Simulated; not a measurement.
# K2TaNbO6: the cost of one run

Method: DFT PBE, scalar-relativistic, plane waves, PAW.

## 1. The system as given

It takes space group P4/mmm (No. 123, tetragonal). The conventional cell has a = 4.052 Å, b = 4.052 Å, c = 8.100 Å, α = 90.00°, β = 90.00°, γ = 90.00°. K (site symmetry 4mm) is surrounded by 12 O at 2.86 to 2.87 Å. Around Ta (site symmetry 4/mmm) lie 6 O at 2.01 to 2.03 Å. Around Nb (site symmetry 4/mmm) lie 6 O at 2.03 to 2.04 Å. Around O (site symmetry 4mm) lie 1 Ta at 2.01 Å and 1 Nb at 2.04 Å and 4 K at 2.86 Å. O (site symmetry mmm) has 2 Ta at 2.03 Å and 4 K at 2.87 Å as nearest neighbours. Around O (site symmetry mmm) lie 2 Nb at 2.03 Å and 4 K at 2.86 Å.

As a file:

```
K Ta Nb O
1.0
     4.05150    0.00000    0.00000
     0.00000    4.05150    0.00000
     0.00000    0.00000    8.09989
K Ta Nb O
2 1 1 6
Direct
  0.50000 0.50000 0.25119
  0.50000 0.50000 0.74881
  0.00000 0.00000 0.00000
  0.00000 0.00000 0.50000
  0.00000 0.00000 0.24798
  0.00000 0.00000 0.75202
  0.00000 0.50000 0.00000
  0.50000 0.00000 0.00000
  0.00000 0.50000 0.50000
  0.50000 0.00000 0.50000
```

The structure comes from the Materials Project (structure only).

(A quick probe on a coarse mesh, which set the mesh and smearing, is not shown.)

## 3. Relaxing cell and atoms

input.yaml

```yaml
crystal:
  lattice:
    - [4.051501, 0.0, 0.0]
    - [0.0, 4.051501, 0.0]
    - [0.0, 0.0, 8.099891]
  atoms:
    - { symbol: K, position: [0.5, 0.5, 0.251188] }
    - { symbol: K, position: [0.5, 0.5, 0.748812] }
    - { symbol: Ta, position: [0.0, 0.0, 0.0] }
    - { symbol: Nb, position: [0.0, 0.0, 0.5] }
    - { symbol: O, position: [0.0, 0.0, 0.247978] }
    - { symbol: O, position: [0.0, 0.0, 0.752022] }
    - { symbol: O, position: [0.0, 0.5, 0.0] }
    - { symbol: O, position: [0.5, 0.0, 0.0] }
    - { symbol: O, position: [0.0, 0.5, 0.5] }
    - { symbol: O, position: [0.5, 0.0, 0.5] }
basis:
  ecutwfc: 420
kpoints:
  mp_grid: { grid: [8, 8, 4] }
hamiltonian:
  xc: pbe
scf:
  occupations: { method: gaussian, width: 0.02 }
output:
  forces: true
  stress: true
  eigenvalues: true
  write_density: true
  write_potential: true
  elf: true
  volumetric_format: npy
relax:
  adjacent_minimum: "off"
  f_tol: 0.005
  max_steps: 80
  cell: { stress_tol: 0.05 }
```

Run with:

```
$ dft run input.yaml --threads 2 --pin off --max-ram 5120MiB --backend cpu --events-out ev --progress --plain --runs-dir out
```

Q: Estimate wall time and peak memory on 2 threads of Arm Neoverse V1, shared host.

About 87 s, with a peak of 0.58 GiB.
